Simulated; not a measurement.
# GaBr+ (doublet): correlated methods under varied settings at distance Ga1–Br2 = 2.467 Å

What do other methods and options give for GaBr+ (doublet) at this geometry, and how long do they take?

Method: the settings change from run to run; program: unnamed code, Gaussian basis.

18 further runs of the same task are left out: 6 for a known fault of the program, 9 that didn't finish, 3 set aside as unsound or not needed.

## Step 1: The geometry

The geometry derives from a PBE0/def2-TZVP stationary point (not a proven minimum). One bond is set to the value named and the two fragments are kept rigid. No spin-orbit coupling is included. The filled d shell of Ga, Br may be among the frozen orbitals whatever the setting's name suggests; the logs give the count.

2 atoms, charge 1, spin multiplicity 2.

Atoms are counted from 1 here; the program's logs count them from 0.

Bond lengths: Ga1–Br2 2.467 Å.

## Step 2: HF/cc-pVDZ

Input file in.yaml:

```yaml
crystal:
  periodic: [false, false, false]
  atoms:
    - {symbol: Ga, position_ang: [0.000000, 0.000000, 0.000000]}
    - {symbol: Br, position_ang: [0.000000, 0.000000, 2.467000]}
basis:
  gaussian: {orbitals: cc-pVDZ}
total_charge: 1
magnetization: {spin_polarized: true, initial_magnetization: 1}
hamiltonian: {xc: hf}
output: {forces: true, orbitals: {seedname: orbitals}}
```

Run with:

```sh
$ dft run in.yaml --threads 1 --pin off --events-out ev --progress --plain --max-ram 2393MiB
```

The log of the run:

```text
Functional definition: HF
  name "HF"
  cite "Fock, Z. Phys. 61, 126 (1930) doi:10.1007/BF01340294"
  parent pbe
  exchange = exact_x
  correlation = 0
636 factors; integrals over basis functions are off by at most 6.0e-4 eV
mean field evaluation 1: about -122321.5484 eV, gradient 1.8e1 eV
mean field evaluation 2: about -122321.5509 eV, gradient 1.8e1 eV
mean field evaluation 4: about -122324.7599 eV, gradient 2.1e0 eV
mean field evaluation 8: about -122324.8987 eV, gradient 1.2e-1 eV
mean field evaluation 16: about -122321.8843 eV, gradient 1.3e1 eV
mean field evaluation 32: about -122321.8905 eV, gradient 1.3e1 eV
mean field evaluation 64: about -122324.7334 eV, gradient 9.8e-1 eV
mean field -122324.89982318 eV, -4495.3571537066 hartree, gradient 1.2e-5 eV, S^2 0.807397; 3 other end points of the search recorded, 0 dependent functions left out
the calculation of the forces begins
reference -122324.89982318 eV, -4495.3571537066 hartree; 33, 32 occupied and 21, 22 virtual orbitals, 636 factors
Total energy: -122324.89982318 eV, -4495.3571537066 hartree
Atom 0 at     0.000000     0.000000     0.000000 Å, force    -0.000000     0.000000     0.854330 eV/Å
Atom 1 at     0.000000     0.000000     2.467000 Å, force     0.000000    -0.000000    -0.854330 eV/Å
Dipole moment:    -0.000000    -0.000000    -1.168980 e Å
```

Run time: 4.3 s. Hardware: 1 thread of Arm Neoverse V1, shared host.

From the report: ⟨S²⟩ of the determinant 0.807 (pure doublet: 0.75).

## Step 3: MP2 on UHF/def2-SVP

Input file in.yaml:

```yaml
crystal:
  periodic: [false, false, false]
  atoms:
    - {symbol: Ga, position_ang: [0.000000, 0.000000, 0.000000]}
    - {symbol: Br, position_ang: [0.000000, 0.000000, 2.467000]}
basis:
  gaussian: {orbitals: def2-SVP, point_charges: [{charge: -1.00, position_ang: [4.242, -0.324, 0.023]}]}
total_charge: 1
magnetization: {spin_polarized: true, initial_magnetization: 1}
correlation: {method: mp2, electrons: outside_noble_gas}
accuracy: high
scf: {lower_state_search: off}
output: {forces: true}
```

Same command.

The log of the run, cut to the lines that bear on the results:

```text
Functional definition: HF
  name "HF"
  cite "Fock, Z. Phys. 61, 126 (1930) doi:10.1007/BF01340294"
  parent pbe
[...]
1035 factors; integrals over basis functions are off by at most 4.7e-9 eV
[...]
mean field -122314.66830718 eV, -4494.9811524290 hartree, gradient 2.5e-8 eV, S^2 0.803952; 0 other end points of the search recorded, 0 dependent functions left out
28 core orbitals not correlated: weight in the atoms' cores, before any rotation towards them, 0.997 or more for the frozen orbitals, at most 0.003 for the correlated occupied ones
reference -122314.66830718 eV, -4494.9811524290 hartree; 5, 4 occupied and 31, 32 virtual orbitals, 1035 factors
second order -3.74596936 eV of doubles, -0.00000000 eV of singles
[...]
Total energy: -122318.41427654 eV, -4495.1188142639 hartree
Atom 0 at     0.000000     0.000000     0.000000 Å, force     0.909750    -0.069486     1.880272 eV/Å
Atom 1 at     0.000000     0.000000     2.467000 Å, force    -0.050771     0.003878    -1.846088 eV/Å
Dipole moment:     0.197904    -0.015116    -1.294305 e Å
Checks for a lower state left out: starts, cluster_reference, orbital_swaps, neighbouring_geometries, increment
```

Run time: 6.5 s. Hardware: 1 thread of Arm Neoverse V1, shared host.

From the report: ⟨S²⟩ of the determinant 0.804 (pure doublet: 0.75).

## Step 4: CCSDT(Q)/B on ROHF/6-31G

Input file in.yaml:

```yaml
crystal:
  periodic: [false, false, false]
  atoms:
    - {symbol: Ga, position_ang: [0.000000, 0.000000, 0.000000]}
    - {symbol: Br, position_ang: [0.000000, 0.000000, 2.467000]}
basis:
  gaussian: {orbitals: 6-31G}
total_charge: 1
magnetization: {spin_polarized: false, initial_magnetization: 1}
hamiltonian: {pseudopotentials: {relativity: none}}
correlation: {method: ccsdt_q_b, electrons: outside_noble_gas, diis_vectors: 4}
```

Launched as before.

The log of the run:

```text
Functional definition: HF
  name "HF"
  cite "Fock, Z. Phys. 61, 126 (1930) doi:10.1007/BF01340294"
  parent pbe
  exchange = exact_x
  correlation = 0
851 factors; integrals over basis functions are off by at most 4.7e-8 eV
mean field evaluation 1: about -122304.1982 eV, gradient 2.5e1 eV
mean field evaluation 2: about -122304.2208 eV, gradient 2.5e1 eV
mean field evaluation 4: about -122307.4335 eV, gradient 2.2e0 eV
mean field evaluation 8: about -122307.4680 eV, gradient 2.8e-1 eV
mean field evaluation 16: about -122304.1982 eV, gradient 2.5e1 eV
mean field evaluation 32: about -122307.1089 eV, gradient 2.3e-6 eV
mean field evaluation 64: about -122307.4258 eV, gradient 1.1e0 eV
mean field evaluation 96: about -122307.1075 eV, gradient 3.1e-1 eV
mean field evaluation 128: about -122307.1089 eV, gradient 3.3e-2 eV
mean field evaluation 160: about -122302.9518 eV, gradient 8.0e-4 eV
mean field evaluation 192: about -122307.1089 eV, gradient 1.3e-3 eV
mean field evaluation 224: about -122302.7919 eV, gradient 5.8e-4 eV
mean field -122307.46869221 eV, -4494.7165714590 hartree, gradient 2.7e-6 eV, S^2 0.750000; 11 other end points of the search recorded, 0 dependent functions left out
mean field evaluation 256: about -122295.9418 eV, gradient 1.7e1 eV
mean field evaluation 288: about -122307.1506 eV, gradient 4.7e-1 eV
determinant -122307.46869221 eV, -4494.7165714590 hartree, with singles and doubles -122309.62186357 eV, -4494.7956990470 hartree
determinant -122307.10887125 eV, -4494.7033482825 hartree, with singles and doubles -122308.98118678 eV, -4494.7721546091 hartree
28 core orbitals not correlated: weight in the atoms' cores, before any rotation towards them, 0.995 or more for the frozen orbitals, at most 0.004 for the correlated occupied ones
reference -122307.46869221 eV, -4494.7165714590 hartree; 5, 4 occupied and 25, 26 virtual orbitals, 851 factors
second order -1.64925443 eV of doubles, -0.11327550 eV of singles
cycle   1  -1.99361640 eV  change   -2.3e-1 eV  update   8.2e-2
cycle   2  -2.14294328 eV  change   -1.5e-1 eV  update   3.8e-2
cycle   3  -2.23489010 eV  change   -9.2e-2 eV  update   2.5e-2
cycle   4  -2.24077346 eV  change   -5.9e-3 eV  update   8.4e-3
cycle   5  -2.24172761 eV  change   -9.5e-4 eV  update   4.6e-3
cycle   6  -2.24275638 eV  change   -1.0e-3 eV  update   1.5e-3
cycle   7  -2.24299739 eV  change   -2.4e-4 eV  update   9.7e-4
cycle   8  -2.24281673 eV  change    1.8e-4 eV  update   5.6e-4
cycle   9  -2.24302118 eV  change   -2.0e-4 eV  update   3.1e-4
cycle  10  -2.24311728 eV  change   -9.6e-5 eV  update   1.8e-4
cycle  11  -2.24325000 eV  change   -1.3e-4 eV  update   8.8e-5
cycle  12  -2.24332049 eV  change   -7.0e-5 eV  update   5.1e-5
cycle  13  -2.24335336 eV  change   -3.3e-5 eV  update   2.7e-5
cycle  14  -2.24336224 eV  change   -8.9e-6 eV  update   1.5e-5
cycle  15  -2.24335853 eV  change    3.7e-6 eV  update   8.7e-6
cycle  16  -2.24335860 eV  change   -7.7e-8 eV  update   5.2e-6
cycle  17  -2.24335742 eV  change    1.2e-6 eV  update   3.4e-6
cycle  18  -2.24335797 eV  change   -5.5e-7 eV  update   2.2e-6
cycle  19  -2.24335860 eV  change   -6.3e-7 eV  update   1.3e-6
cycle  20  -2.24335926 eV  change   -6.6e-7 eV  update   7.1e-7
cycle  21  -2.24335960 eV  change   -3.5e-7 eV  update   4.1e-7
perturbative correction 0.00031409 eV, 0.0000115426 hartree
Total energy: -122309.71173773 eV, -4494.7990018613 hartree
```

It took 19 s on 1 thread of Arm Neoverse V1, shared host.

From the report: correlation -2.2430 eV; T1 0.030; largest double amplitude 0.10.

## Step 5: BCCD(T) on ROHF/cc-pVDZ

in.yaml: that of step 4 with these lines changed.

```diff
@@ -6,3 +6,3 @@
 basis:
-  gaussian: {orbitals: 6-31G}
+  gaussian: {orbitals: cc-pVDZ}
 total_charge: 1
@@ -10,2 +10,3 @@
 hamiltonian: {pseudopotentials: {relativity: none}}
-correlation: {method: ccsdt_q_b, electrons: outside_noble_gas, diis_vectors: 4}
+correlation: {method: bccd_t, electrons: outside_noble_gas}
+accuracy: high
```

The command is unchanged.

The log of the run, cut to the lines that bear on the results:

```text
Functional definition: HF
  name "HF"
  cite "Fock, Z. Phys. 61, 126 (1930) doi:10.1007/BF01340294"
  parent pbe
[...]
1006 factors; integrals over basis functions are off by at most 4.6e-9 eV
[...]
mean field -122324.63975198 eV, -4495.3475962665 hartree, gradient 4.9e-8 eV, S^2 0.750000; 8 other end points of the search recorded, 0 dependent functions left out
[...]
determinant -122324.63975198 eV, -4495.3475962665 hartree, with singles and doubles -122329.06240009 eV, -4495.5101255866 hartree
determinant -122324.25122164 eV, -4495.3333180399 hartree, with singles and doubles -122328.47163577 eV, -4495.4884153985 hartree
28 core orbitals not correlated: weight in the atoms' cores, before any rotation towards them, 0.998 or more for the frozen orbitals, at most 0.002 for the correlated occupied ones
reference -122324.63975198 eV, -4495.3475962665 hartree; 5, 4 occupied and 21, 22 virtual orbitals, 1006 factors
second order -3.81532122 eV of doubles, -0.10054690 eV of singles
cycle   1  -4.42737403 eV  change   -4.7e-3 eV  update   1.6e-2
[...]
cycle  21  -4.42498641 eV  change  -2.6e-10 eV  update  6.7e-10
perturbative correction -0.12450770 eV, -0.0045755735 hartree
Total energy: -122329.18924609 eV, -4495.5147870911 hartree
```

Run time: 14 s. Hardware: 1 thread of Arm Neoverse V1, shared host.

From the report: correlation -4.5495 eV; largest double amplitude 0.09.

## Step 6: CISD/cc-pVTZ

Input file in.yaml:

```yaml
crystal:
  periodic: [false, false, false]
  atoms:
    - {symbol: Ga, position_ang: [0.000000, 0.000000, 0.000000]}
    - {symbol: Br, position_ang: [0.000000, 0.000000, 2.467000]}
basis:
  gaussian: {orbitals: cc-pVTZ}
total_charge: 1
magnetization: {spin_polarized: false, initial_magnetization: 1}
correlation: {active_space: {ras: {orbitals: [4, 1, 53], electrons: 9, max_holes: 2, max_particles: 2}, fixed_orbitals: true}}
accuracy: high
```

Launched as before.

The log of the run:

```text
Functional definition: HF
  name "HF"
  cite "Fock, Z. Phys. 61, 126 (1930) doi:10.1007/BF01340294"
  parent pbe
  exchange = exact_x
  correlation = 0
1130 factors; integrals over basis functions are off by at most 4.0e-9 eV
mean field evaluation 1: about -122325.3856 eV, gradient 2.7e1 eV
mean field evaluation 2: about -122325.4477 eV, gradient 2.7e1 eV
mean field evaluation 4: about -122328.6412 eV, gradient 1.9e0 eV
mean field evaluation 8: about -122328.6751 eV, gradient 3.3e-1 eV
mean field evaluation 16: about -122328.6829 eV, gradient 1.0e-4 eV
mean field evaluation 32: about -122328.2645 eV, gradient 2.9e-8 eV
mean field evaluation 64: about -122328.2645 eV, gradient 5.3e-5 eV
mean field -122328.68293192 eV, -4495.4961803887 hartree, gradient 7.5e-8 eV, S^2 0.750000; 7 other end points of the search recorded, 0 dependent functions left out
reference -122328.68293192 eV, -4495.4961803887 hartree; 33, 32 occupied and 53, 54 virtual orbitals, 1130 factors
state -122334.08560520 eV, -4495.6947249697 hartree
Total energy: -122334.08560520 eV, -4495.6947249697 hartree
```

Wall time 14 s (1 thread of Arm Neoverse V1, shared host).

From the report: 30,790 determinants.

(Part 1 of 2 ends here.)
